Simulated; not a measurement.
**NaF (Villiaumite): independent-particle optics**

How does NaF (Villiaumite) absorb light if electrons and holes don't interact? The runs, in order: HSE06 for the gap; optics with PBE on 8×8×8; optics with r2SCAN on 8×8×8; optics with PBE and scissors to the HSE06 gap on 8×8×8.

Computed with an electronic-structure code (plane waves, PAW; no local fields, no excitons, unless a step's input says otherwise).

### 1 The starting structure

The structure is cubic, space group Fm-3m (No. 225). The conventional cell has a = 4.594 Å, b = 4.594 Å, c = 4.594 Å, α = 90.00°, β = 90.00°, γ = 90.00°. Na (site symmetry m-3m) has 6 F at 2.30 Å in its first shell of neighbours. F (site symmetry m-3m) is surrounded by 6 Na at 2.30 Å.

As a file:

```xyz
2
Lattice="0.0000 2.2972 2.2972 2.2972 0.0000 2.2972 2.2972 2.2972 0.0000" Properties=species:S:1:pos:R:3 pbc="T T T"
Na    0.0000    0.0000    0.0000
F     2.2972    2.2972    2.2972
```

Cell and atoms come from an earlier r2SCAN relaxation.

### 2 HSE06 levels at special points

input.yaml

```yaml
crystal:
  lattice:
    - [0.0, 2.2972417931, 2.2972417931]
    - [2.2972417931, 0.0, 2.2972417931]
    - [2.2972417931, 2.2972417931, 0.0]
  atoms:
    - { symbol: Na, position: [0.0, 0.0, 0.0] }
    - { symbol: F, position: [0.5, 0.5, 0.5] }
kpoints:
  mp_grid: { grid: [6, 6, 6] }
  band_path:
    path:
      - [0.0, 0.0, 0.0]
      - [0.5, 0.0, 0.5]
      - [0.625, 0.25, 0.625]
      - [0.375, 0.375, 0.75]
      - [0.5, 0.5, 0.5]
      - [0.5, 0.25, 0.75]
    npoints: 1
hamiltonian:
  xc: hse06
scf:
  occupations: { method: fixed }
  n_extra_bands: 4
output:
  forces: true
  stress: true
  eigenvalues: true
  write_density: true
  write_potential: true
  elf: true
  volumetric_format: npy
```

Launch:

```sh
$ dft run input.yaml --threads 4 --pin off --max-ram 3686MiB --backend cpu --events-out ev --progress --plain --runs-dir out
```

Standard output, shortened:

```text
Warning: output.stress: scf.convergence.dr2_threshold = 1e-7 eV (the SCF's general default) is looser than the 2e-10 eV advised for a printed stress (1e-10 eV for each atom of the cell: 2). What an SCF threshold leaves in a stress goes as its square root, and in the free energy as the [...]
Warning: output.stress: scf.exx.energy_threshold = 1e-6 eV is looser than the 2e-8 eV advised for a stress under a hybrid functional (1e-8 eV for each atom of the cell: 2). Every SCF of the exchange loop can meet its threshold on dr2 while the loop round them stops early: no threshold on [...]
Warning: RAYON_NUM_THREADS=4 ignored (pool sized by the plan → 4); use --threads N
scf.n_extra_bands = 4 over 8 filled bands (N_el = 16.0): the run solves 12 bands
[...]
Pseudopotentials: kind: paw
Pseudopotential: Na, paw, valence charge 9, recommended cutoff 420 eV (normal), Na.paw
Pseudopotential: F, paw, valence charge 7, recommended cutoff 420 eV (normal), F.paw
Functional definition: HSE06
[...]
davidson cushion auto → on  (no smearing: the cushion is to keep the highest requested band from converging to the state above it; pin scf.eigensolver.cushion to override)
Crystal: 2 atoms, lattice volume = 24.247 Å³
Basis set: ecut = 420 eV, 459 PW (Γ), exchange–correlation on 48×48×48 points (8 copies of the dense FFT grid, shifted against one another)
Bands: 12, of which v1, the nominal top of the filled ones, is band 8 counted from 1 (7 counted from 0)
Symmetry: 48 space group operations
Space group: Fm-3m (ITA 225), of the structure as read, at distance tolerance 2.9e-5 Å
k-points: 16 of 216
[...]
SCF iter   1: F=—  HF=-2297.412413 eV  |F-HF|=—  |Δ(HF+E_count)|=         —  Δρ=5.59e-4  dr2=2.53e-5  ethr=1.77e-3  ⟨swp⟩=2.1  Hψ=1358  notcnv=0
[...]
SCF 1 stopped early in 2 iterations: F = -2297.412540 eV  dr2 = 6.82e-6
[...]
Frozen-core exchange: fock
[...]
SCF 2 stopped early in 6 iterations: F = -2297.432810 eV  dr2 = 1.98e-7
hybrid outer 1: dexx = +3.296e-3 eV, tail = 8.65e-6 eV
[...]
Frozen-core exchange: fock
[...]
SCF iter   4: F=-2297.432872 eV  HF=-2297.432872 eV  |F-HF|=6.78e-11  |Δ(HF+E_count)|=   6.57e-9  Δρ=7.34e-7  dr2=9.65e-11  ethr=7.78e-11  ⟨swp⟩=3.0  Hψ=542  notcnv=0
[...]
hybrid outer 2: dexx = +1.264e-7 eV, tail = 4.23e-9 eV, Δε = 1.84e-3 eV (about 5.00e-5 eV left of the loop's levels)
NSCF: frozen V_eff on 6 k-points
hybrid SCF converged: 2 outer / 10 inner (+2 warm-up), last move |dexx| = 1.26e-7 eV, tail = 4.23e-9 eV
Stability not checked: this state was not tested for a lower state beside it, because the functional holds exact exchange (a hybrid, or Hartree-Fock), whose exchange loop this test does not read (fock_operator; see scf.lower_state_search)
Free energy (F): -2297.432872 eV
Frozen-core exchange: fock
[...]
E sigma→0 (E₀):  -2297.432872 eV
Fermi energy:    -0.479357 eV
[...]
--- Forces (eV/Å), atoms counted from 1 ---
  atom   1  Na    -0.00000000     0.00000000     0.00000000
  atom   2  F      0.00000000    -0.00000000    -0.00000000
[...]
--- Stress (GPa, compression-positive) ---
        1.495629       0.000000      -0.000000
        0.000000       1.495629       0.000000
       -0.000000       0.000000       1.495629
  P = ⅓ Tr σ = 1.4956 GPa (14.956 kbar)
--- Band table (eV; the first three rows and the last of 16) ---
  k-point 0: bands = ["-50.5735", "-21.2436", "-20.6931", "-20.6931", "-20.6931", "-0.4794", "-0.4794", "-0.4794", "8.1553", "21.0247", "21.0247", "21.0247"]
[...]
```

Wall time 8 s (4 threads of Arm Neoverse V1, shared host); peak memory 0.64 GiB.

HSE06 puts the least direct gap over the mesh and the named points at 8.635 eV, and the least gap at 8.635 eV.

### 3 Optics, PBE

input.yaml

```yaml
crystal:
  lattice:
    - [0.0, 2.2972417931, 2.2972417931]
    - [2.2972417931, 0.0, 2.2972417931]
    - [2.2972417931, 2.2972417931, 0.0]
  atoms:
    - { symbol: Na, position: [0.0, 0.0, 0.0] }
    - { symbol: F, position: [0.5, 0.5, 0.5] }
kpoints:
  mp_grid: { grid: [8, 8, 8] }
hamiltonian:
  xc: pbe
scf:
  occupations: { method: fixed }
output:
  optics:
    e_range: [0, 23]
    de: 0.05
    sigma: 0.1
    bands: { spectra_wanted_up_to: 23 }
```

Launch:

```sh
$ dft run input.yaml --threads 4 --pin off --max-ram 3686MiB --backend cpu --events-out ev --progress --plain --runs-dir out
```

Standard output:

```text
Warning: RAYON_NUM_THREADS=4 ignored (pool sized by the plan → 4); use --threads N
Engine: dft, aarch64-unknown-linux-gnu
Pseudopotentials: kind: paw
Pseudopotential: Na, paw, valence charge 9, recommended cutoff 420 eV (normal), Na.paw
Pseudopotential: F, paw, valence charge 7, recommended cutoff 420 eV (normal), F.paw
Functional definition: PBE
  parameter kappa = 0.804
  parameter beta = 0.06672455060314922
  exchange = pbe_x(kappa = kappa, mu = beta*pi^2/3)
  correlation = pbe_c(beta = beta)
Crystal: 2 atoms, lattice volume = 24.247 Å³
Basis set: ecut = 420 eV, 459 PW (Γ)
Bands: 12, of which v1, the nominal top of the filled ones, is band 8 counted from 1 (7 counted from 0)
Symmetry: 48 space group operations
Space group: Fm-3m (ITA 225), of the structure as read, at distance tolerance 2.9e-5 Å
k-points: 29 of 512
Non-local potential: Na, projectors of the file, l = 0: 3, l = 1: 2, l = 2: 1
Non-local potential: F, projectors of the file, l = 0: 2, l = 1: 2, l = 2: 1
PAW form: soft (Blöchl's): semilocal exchange-correlation on the pseudo side does not see the compensation charge
PAW one-centre angular grid: Na, 110 points (default); XC on 64 Gauss nodes
PAW one-centre angular grid: F, 110 points (default); XC on 64 Gauss nodes
Initial density: superposition of atomic densities (neutral atoms: chi_scale 0, normalization atom), corrected by the library's trained network
Initial wavefunctions: pseudopotential atomic-orbital guess
Functional: x = pbe(κ = 0.804, μ = 0.2195149727645171), c = pbe(β = 0.06672455060314922)
SCF iter   1: F=—  HF=-2297.413409 eV  |F-HF|=—  |Δ(HF+E_count)|=         —  Δρ=7.77e-4  dr2=9.50e-5  ethr=1.77e-3  ⟨swp⟩=4.7  Hψ=1700  notcnv=0  defer=54
preconditioner: auto → none  [insulator: Δε(μ)=6.450 eV  Ē_g=26.623 eV  n_scr=8 (ndim 8)  ℏωp=28.2 eV  f_vac=0.108  ε∞_Penn≈2.1]
SCF iter   2: F=—  HF=-2297.413090 eV  |F-HF|=—  |Δ(HF+E_count)|=   3.18e-4  Δρ=1.08e-3  dr2=1.59e-4  ethr=5.94e-7  ⟨swp⟩=2.2  Hψ=885  notcnv=0  defer=56
SCF iter   3: F=—  HF=-2297.413059 eV  |F-HF|=—  |Δ(HF+E_count)|=   3.09e-5  Δρ=3.67e-4  dr2=1.59e-5  ethr=5.94e-7  ⟨swp⟩=2.0  Hψ=442  notcnv=0  defer=51
SCF iter   4: F=—  HF=-2297.413072 eV  |F-HF|=—  |Δ(HF+E_count)|=   1.25e-5  Δρ=5.33e-5  dr2=2.69e-7  ethr=9.93e-8  ⟨swp⟩=2.3  Hψ=479  notcnv=0  defer=28
SCF iter   5: F=—  HF=-2297.413079 eV  |F-HF|=—  |Δ(HF+E_count)|=   7.06e-6  Δρ=3.78e-5  dr2=2.34e-7  ethr=1.68e-9  ⟨swp⟩=2.0  Hψ=550  notcnv=0
SCF iter   6: F=—  HF=-2297.413079 eV  |F-HF|=—  |Δ(HF+E_count)|=   4.55e-8  Δρ=2.19e-5  dr2=7.86e-8  ethr=1.46e-9  ⟨swp⟩=1.0  Hψ=348  notcnv=0
SCF iter   7: F=—  HF=-2297.413079 eV  |F-HF|=—  |Δ(HF+E_count)|=   2.00e-8  Δρ=8.28e-6  dr2=1.15e-8  ethr=4.91e-10  ⟨swp⟩=2.0  Hψ=400  notcnv=0
SCF iter   8: F=—  HF=-2297.413079 eV  |F-HF|=—  |Δ(HF+E_count)|=   3.13e-9  Δρ=2.86e-6  dr2=1.39e-9  ethr=7.20e-11  ⟨swp⟩=2.1  Hψ=414  notcnv=0
SCF iter   9: F=—  HF=-2297.413079 eV  |F-HF|=—  |Δ(HF+E_count)|=  3.86e-10  Δρ=8.42e-7  dr2=1.20e-10  ethr=8.70e-12  ⟨swp⟩=2.2  Hψ=431  notcnv=0
SCF iter  10: F=-2297.413079 eV  HF=-2297.413079 eV  |F-HF|=0.00e0  |Δ(HF+E_count)|=  3.91e-11  Δρ=2.05e-8  dr2=7.30e-14  ethr=1.00e-12  ⟨swp⟩=2.9  Hψ=1350  notcnv=0
SCF 1 converged in 10 iterations: F = -2297.413079 eV  dr2 = 7.30e-14
NSCF: frozen V_eff on 29 k-points
Optics k sum: 0 of 29 k-points
[...]
output.optics: what the bands over the 22 summed would add to eps1, eps2 and the energy-loss function is held between a lower and an upper bound (6 Lanczos steps). eps1, eps2 and their loss function (loss_summed_bands) are given on every row as the summed bands alone make them. Along an axis, on a row where the two bounds hold the loss function to about 1 % of the greater of itself and 0.5 % of |1/eps|, its cell (loss_completed) is given, with the completed eps1 and eps2 that it is formed of (a cell that is left empty reads nan in the table and null in the record). The two bounds hold it so along every axis on all 461 rows up to 23.000 eV. The run works to bound the rows up to 23.000 eV and no higher ones: a peak of the loss function over that energy may be left empty with no warning. To have the run work for it, set output.optics.bands.spectra_wanted_up_to to a higher energy. perfect_screening_sum, loss_f_sum_n_eff and, beside carriers, perfect_screening_limit are those of loss_summed_bands: over the bounded function the two sums would run over rows that are not all bounded, and lack what the bands left out lay past the top of the energy grid. Bounded is said of the bands left out alone, which are those that the basis at basis.ecutwfc holds: it says nothing of that cutoff, of the k-point mesh, of what the sum inside its cells errs by (eps2_relative_error), of the factors of all_electron_strengths, nor of how far the SCF is converged. The bands left out are taken at the k-points, and what their mean over the points' cells stands off that by is in neither bound: the run's estimate of it, which the test of a row counts in, is 0.07 % of |eps| at the most among the values given; where the mean stood off by over 0.5 % the points' spread read 0.1 to 3 times that
SCF converged after 10 iterations
Free energy (F): -2297.413079 eV
Harris-Foulkes:  -2297.413079 eV  (|F-HF|=0.00e0)
Internal energy: -2297.413079 eV  (E = F + TS)
E sigma→0 (E₀):  -2297.413079 eV
Fermi energy:    1.216905 eV
--- Per-component energies (eV) ---
  E_band       = -229.973694
  E_kinetic    = 329.565731
  E_local      = -1676.914175  (includes V_loc(G=0)·N_el)
  E_nonlocal   = 188.787648
  E_hartree    = 594.302310
  E_xc         = -120.293505
  E_vxc        = -154.315143  (∫ρ·V_xc dr)
  E_paw        = -463.679313  (= ΣΔE_a)
  E_vpaw       = -105.704495  (= ΣTr[D̂ρ^β])
  E_aug_tail   = 0.002128  (compensation charges beyond the density's cutoff)
  E_ewald      = -1149.183904
  E_smearing   = -0.000000  (= −TS)
  E_closure    = -0.000000  (closes the sum)
  Σ components = -2297.413079   (vs F -2297.413079, Δ=0.00e0)
--- Band table (eV; the first three rows and the last of 29) ---
  k-point 0: bands = ["-45.7952", "-17.9880", "-17.6552", "-17.6552", "-17.6552", "1.2169", "1.2169", "1.2169", "7.6726", "20.3886", "20.3886", "20.3886"]
  k-point 1: bands = ["-45.7930", "-18.1725", "-17.6571", "-17.6571", "-17.4508", "0.9122", "1.1758", "1.1758", "8.2270", "18.6428", "20.6367", "20.6367"]
  k-point 2: bands = ["-45.7878", "-18.4038", "-17.6616", "-17.6616", "-17.1708", "0.2932", "1.0809", "1.0809", "9.5625", "16.5492", "21.1913", "21.1913"]
  k-point 28: bands = ["-45.7757", "-18.1921", "-17.7601", "-17.7601", "-17.2125", "0.3170", "0.3170", "0.6246", "14.6149", "14.6149", "16.7297", "18.3943"]
```

Wall time 2.4 s (4 threads of Arm Neoverse V1, shared host); peak memory 0.53 GiB.

optics.tsv begins:

```
# eps_inf(xx yy zz) = 1.916868 1.916868 1.916868
# eps_inf_bands = all
# eps_inf_summed_bands(xx yy zz) = 1.845702 1.845702 1.845702
# eps_inf_completed(xx yy zz) = 1.916868 1.916868 1.916868
# eps2_relative_error = 0.0011
# eps_inf_relative_error = 0.0044
# f_sum_n_eff(xx yy zz) = 6.408357 6.408357 6.408357 of n_electrons = 16.000000
# n_bands = 22
# n_bands_set_by = photon_energy
# valid_up_to_ev = 37.456945
# least_direct_gap_ev = 6.455649e0 at k(fractional) = 0.000000 0.000000 0.000000, k_point = 0, channel = 0, bands = 7 8 (counted from 0)
```

The dielectric function from optics.tsv (isotropic), one row in 8 (narrow peaks fall between the rows):

```tsv
E (eV)	ε₂ xx	ε₁ xx
6.20	0.00	2.28
6.60	0.25	2.52
7.00	0.46	2.41
7.40	0.56	2.32
7.80	0.63	2.24
8.20	0.67	2.18
8.60	0.71	2.13
9.00	0.74	2.09
9.40	0.77	2.05
9.80	0.80	2.03
10.20	0.84	2.01
10.60	0.90	2.00
11.00	1.02	2.00
11.40	1.19	1.71
11.80	1.02	1.55
12.20	0.87	1.54
12.60	0.77	1.61
13.00	0.65	1.78
13.40	0.74	2.16
13.80	1.83	2.96
14.20	1.92	0.84
14.60	1.27	0.67
15.00	0.97	0.85
15.40	0.84	0.97
15.80	0.78	1.07
16.20	0.80	1.16
16.60	0.87	1.11
17.00	0.82	1.07
17.40	0.76	1.07
17.80	0.72	1.13
18.20	0.73	1.16
18.60	0.73	1.21
19.00	0.76	1.34
19.40	1.25	1.28
19.80	1.12	1.05
20.20	1.24	0.91
20.60	1.46	0.58
21.00	0.69	0.23
21.40	0.44	0.52
21.80	0.47	0.70
22.20	0.46	0.71
22.60	0.50	0.77
23.00	0.40	0.71
```

The columns hold the bands summed alone, whose ε₁ at zero energy is 1.85, below the completed ε∞ of 1.92.

Tallest peaks of ε₂: 2.8 at 13.95 eV, 1.2 at 19.40 eV, 1.5 at 20.60 eV.

### 4 Optics, r2SCAN

Changes to input.yaml since step 3:

```diff
@@ -11,3 +11,3 @@
 hamiltonian:
-  xc: pbe
+  xc: r2scan
 scf:
@@ -20 +20,5 @@
     bands: { spectra_wanted_up_to: 23 }
+  write_density: true
+  write_potential: true
+  elf: true
+  volumetric_format: npy
```

Launch:

```sh
$ dft run input.yaml --threads 4 --pin off --max-ram 3686MiB --backend cpu --events-out ev --progress --plain --runs-dir out
```

Standard output:

```text
Warning: RAYON_NUM_THREADS=4 ignored (pool sized by the plan → 4); use --threads N
Engine: dft, aarch64-unknown-linux-gnu
Pseudopotentials: kind: paw
Pseudopotential: Na, paw, valence charge 9, recommended cutoff 500 eV (meta_gga), Na.paw
Pseudopotential: F, paw, valence charge 7, recommended cutoff 500 eV (meta_gga), F.paw
Functional definition: r2SCAN
  parameter k0 = 0.174
  parameter k1 = 0.065
  parameter a1 = 4.9479
  exchange = r2scan_x(k0 = k0, k1 = k1, a1 = a1)
  correlation = r2scan_c
Crystal: 2 atoms, lattice volume = 24.247 Å³
Basis set: ecut = 500 eV, 609 PW (Γ), exchange–correlation on 96×96×96 points (64 copies of the dense FFT grid, shifted against one another)
Bands: 12, of which v1, the nominal top of the filled ones, is band 8 counted from 1 (7 counted from 0)
Symmetry: 48 space group operations
Space group: Fm-3m (ITA 225), of the structure as read, at distance tolerance 2.9e-5 Å
k-points: 29 of 512
Non-local potential: Na, projectors of the file, l = 0: 3, l = 1: 2, l = 2: 1
Non-local potential: F, projectors of the file, l = 0: 2, l = 1: 2, l = 2: 1
PAW form: soft (Blöchl's): semilocal exchange-correlation on the pseudo side does not see the compensation charge
PAW frozen core: Na, regenerated for the run's functional (the file was generated under x = pbe(κ = 0.804, μ = 0.2195149727645171), c = pbe(β = 0.06672455060314922))
PAW frozen core: F, regenerated for the run's functional (the file was generated under x = pbe(κ = 0.804, μ = 0.2195149727645171), c = pbe(β = 0.06672455060314922))
PAW one-centre angular grid: Na, 302 points (default); XC on 339 of its mesh's 2595 points in the sphere
PAW one-centre angular grid: F, 302 points (default); XC on 160 Gauss nodes
Initial density: superposition of atomic densities (neutral atoms: chi_scale 0, normalization atom), corrected by the library's trained network
Initial wavefunctions: pseudopotential atomic-orbital guess
Functional: x = r2scan, c = r2scan; τ floored in thin density (d = 2e-4 eV/Å³)
SCF iter   1: F=—  HF=-2301.341549 eV  |F-HF|=—  |Δ(HF+E_count)|=         —  Δρ=9.67e-3  dr2=1.38e-2  dr2_τ=2.77e-2  ethr=1.77e-3  ⟨swp⟩=4.7  Hψ=1792  notcnv=0  defer=52
preconditioner: auto → none  [insulator: Δε(μ)=7.494 eV  Ē_g=28.373 eV  n_scr=8 (ndim 8)  ℏωp=28.2 eV  f_vac=0.106  ε∞_Penn≈2.0]
SCF iter   2: F=—  HF=-2301.372644 eV  |F-HF|=—  |Δ(HF+E_count)|=   3.11e-2  Δρ=3.82e-3  dr2=9.16e-4  dr2_τ=4.56e-4  ethr=8.65e-5  ⟨swp⟩=3.0  Hψ=909  notcnv=0  defer=56
SCF iter   3: F=—  HF=-2301.372763 eV  |F-HF|=—  |Δ(HF+E_count)|=   1.19e-4  Δρ=1.14e-3  dr2=2.15e-4  dr2_τ=3.98e-5  ethr=5.73e-6  ⟨swp⟩=2.6  Hψ=628  notcnv=0  defer=56
SCF iter   4: F=—  HF=-2301.372741 eV  |F-HF|=—  |Δ(HF+E_count)|=   2.15e-5  Δρ=5.20e-4  dr2=1.58e-5  dr2_τ=4.75e-6  ethr=1.34e-6  ⟨swp⟩=2.1  Hψ=472  notcnv=0  defer=50
SCF iter   5: F=—  HF=-2301.372742 eV  |F-HF|=—  |Δ(HF+E_count)|=   5.14e-7  Δρ=3.20e-5  dr2=4.14e-8  dr2_τ=3.15e-8  ethr=9.85e-8  ⟨swp⟩=2.9  Hψ=565  notcnv=0
SCF iter   6: F=—  HF=-2301.372737 eV  |F-HF|=—  |Δ(HF+E_count)|=   5.28e-6  Δρ=5.22e-6  dr2=2.52e-9  dr2_τ=5.72e-10  ethr=2.59e-10  ⟨swp⟩=2.0  Hψ=580  notcnv=0
SCF iter   7: F=-2301.372737 eV  HF=-2301.372737 eV  |F-HF|=2.73e-12  |Δ(HF+E_count)|=  2.66e-10  Δρ=2.17e-7  dr2=7.91e-12  dr2_τ=9.48e-13  ethr=1.00e-12  ⟨swp⟩=2.9  Hψ=1397  notcnv=0
SCF 1 converged in 7 iterations: F = -2301.372737 eV  dr2 = 7.91e-12
NSCF: frozen V_eff on 29 k-points
Optics k sum: 0 of 29 k-points
[...]
output.optics: what the bands over the 22 summed would add to eps1, eps2 and the energy-loss function is held between a lower and an upper bound (7 Lanczos steps). eps1, eps2 and their loss function (loss_summed_bands) are given on every row as the summed bands alone make them. Along an axis, on a row where the two bounds hold the loss function to about 1 % of the greater of itself and 0.5 % of |1/eps|, its cell (loss_completed) is given, with the completed eps1 and eps2 that it is formed of (a cell that is left empty reads nan in the table and null in the record). The two bounds hold it so along every axis on all 461 rows up to 23.000 eV. The run works to bound the rows up to 23.000 eV and no higher ones: a peak of the loss function over that energy may be left empty with no warning. To have the run work for it, set output.optics.bands.spectra_wanted_up_to to a higher energy. perfect_screening_sum, loss_f_sum_n_eff and, beside carriers, perfect_screening_limit are those of loss_summed_bands: over the bounded function the two sums would run over rows that are not all bounded, and lack what the bands left out lay past the top of the energy grid. Bounded is said of the bands left out alone, which are those that the basis at basis.ecutwfc holds: it says nothing of that cutoff, of the k-point mesh, of what the sum inside its cells errs by (eps2_relative_error), of the factors of all_electron_strengths, nor of how far the SCF is converged. The bands left out are taken at the k-points, and what their mean over the points' cells stands off that by is in neither bound: the run's estimate of it, which the test of a row counts in, is 0.06 % of |eps| at the most among the values given; where the mean stood off by over 0.5 % the points' spread read 0.1 to 3 times that
SCF converged after 7 iterations
Free energy (F): -2301.372737 eV
Harris-Foulkes:  -2301.372737 eV  (|F-HF|=2.73e-12)
Internal energy: -2301.372737 eV  (E = F + TS)
E sigma→0 (E₀):  -2301.372737 eV
Fermi energy:    0.574830 eV
--- Per-component energies (eV) ---
  E_band       = -248.966878
  E_kinetic    = 330.957045
  E_local      = -1680.881617  (includes V_loc(G=0)·N_el)
  E_nonlocal   = 188.844076
  E_hartree    = 597.014737
  E_xc         = -117.387229
  E_vxc        = -173.585054  (∫ρ·V_xc dr)
  E_paw        = -470.679137  (= ΣΔE_a)
  E_vpaw       = -122.052448  (= ΣTr[D̂ρ^β])
  E_aug_tail   = 0.000952  (compensation charges beyond the density's cutoff)
  E_vtau       = 13.720738  (kinetic-family band-sum trace: ∫τ·v_τ [+ j·A + Jᵃ·Aᵃ] dr)
  E_ewald      = -1149.183904
  E_core_change = -0.057659  (= ΣΔE_core)
  E_smearing   = -0.000000  (= −TS)
  E_closure    = -0.000000  (closes the sum)
  Σ components = -2301.372737   (vs F -2301.372737, Δ=0.00e0)
--- Band table (eV; the first three rows and the last of 29) ---
  k-point 0: bands = ["-48.3705", "-19.7580", "-18.7380", "-18.7380", "-18.7380", "0.5748", "0.5748", "0.5748", "7.8558", "20.8346", "20.8346", "20.8346"]
  k-point 1: bands = ["-48.3685", "-19.8281", "-18.7397", "-18.7397", "-18.6488", "0.2834", "0.5350", "0.5350", "8.4091", "18.9441", "21.0992", "21.0992"]
  k-point 2: bands = ["-48.3638", "-19.9640", "-18.7439", "-18.7439", "-18.4660", "-0.3220", "0.4401", "0.4401", "9.7583", "16.8177", "21.7143", "21.7143"]
  k-point 28: bands = ["-48.3530", "-19.7462", "-18.8382", "-18.8382", "-18.5218", "-0.3184", "-0.3184", "-0.0084", "14.8381", "14.8381", "17.3971", "18.9359"]
```

It took 3.5 s on 4 threads of Arm Neoverse V1, shared host; peak memory 0.6 GiB.

optics.tsv begins:

```
# eps_inf(xx yy zz) = 1.825210 1.825210 1.825210
# eps_inf_bands = all
# eps_inf_summed_bands(xx yy zz) = 1.754255 1.754255 1.754255
# eps_inf_completed(xx yy zz) = 1.825210 1.825210 1.825210
# eps2_relative_error = 0.0010
# eps_inf_relative_error = 0.0042
# f_sum_n_eff(xx yy zz) = 6.592975 6.592975 6.592975 of n_electrons = 16.000000
# n_bands = 22
# n_bands_set_by = photon_energy
# valid_up_to_ev = 39.064808
# least_direct_gap_ev = 7.280926e0 at k(fractional) = 0.000000 0.000000 0.000000, k_point = 0, channel = 0, bands = 7 8 (counted from 0)
```

The dielectric function from optics.tsv (isotropic), one row in 20 (narrow peaks fall between the rows):

```csv
E (eV),ε₂ xx,ε₁ xx
7.05,0.00,2.19
8.05,0.46,2.25
9.05,0.61,2.10
10.05,0.69,2.01
11.05,0.78,1.96
12.05,1.13,1.89
13.05,0.82,1.51
14.05,0.60,1.88
15.05,1.73,0.74
16.05,0.79,0.86
17.05,0.62,1.13
18.05,0.74,1.16
19.05,0.67,1.19
20.05,0.71,1.35
21.05,1.06,1.02
22.05,1.15,0.23
```

The columns hold the bands summed alone, whose ε₁ at zero energy is 1.75, below the completed ε∞ of 1.83.

Tallest peaks of ε₂: 2.6 at 14.80 eV, 1.2 at 20.55 eV, 1.3 at 21.95 eV.

(Continued in part 2 of 2.)
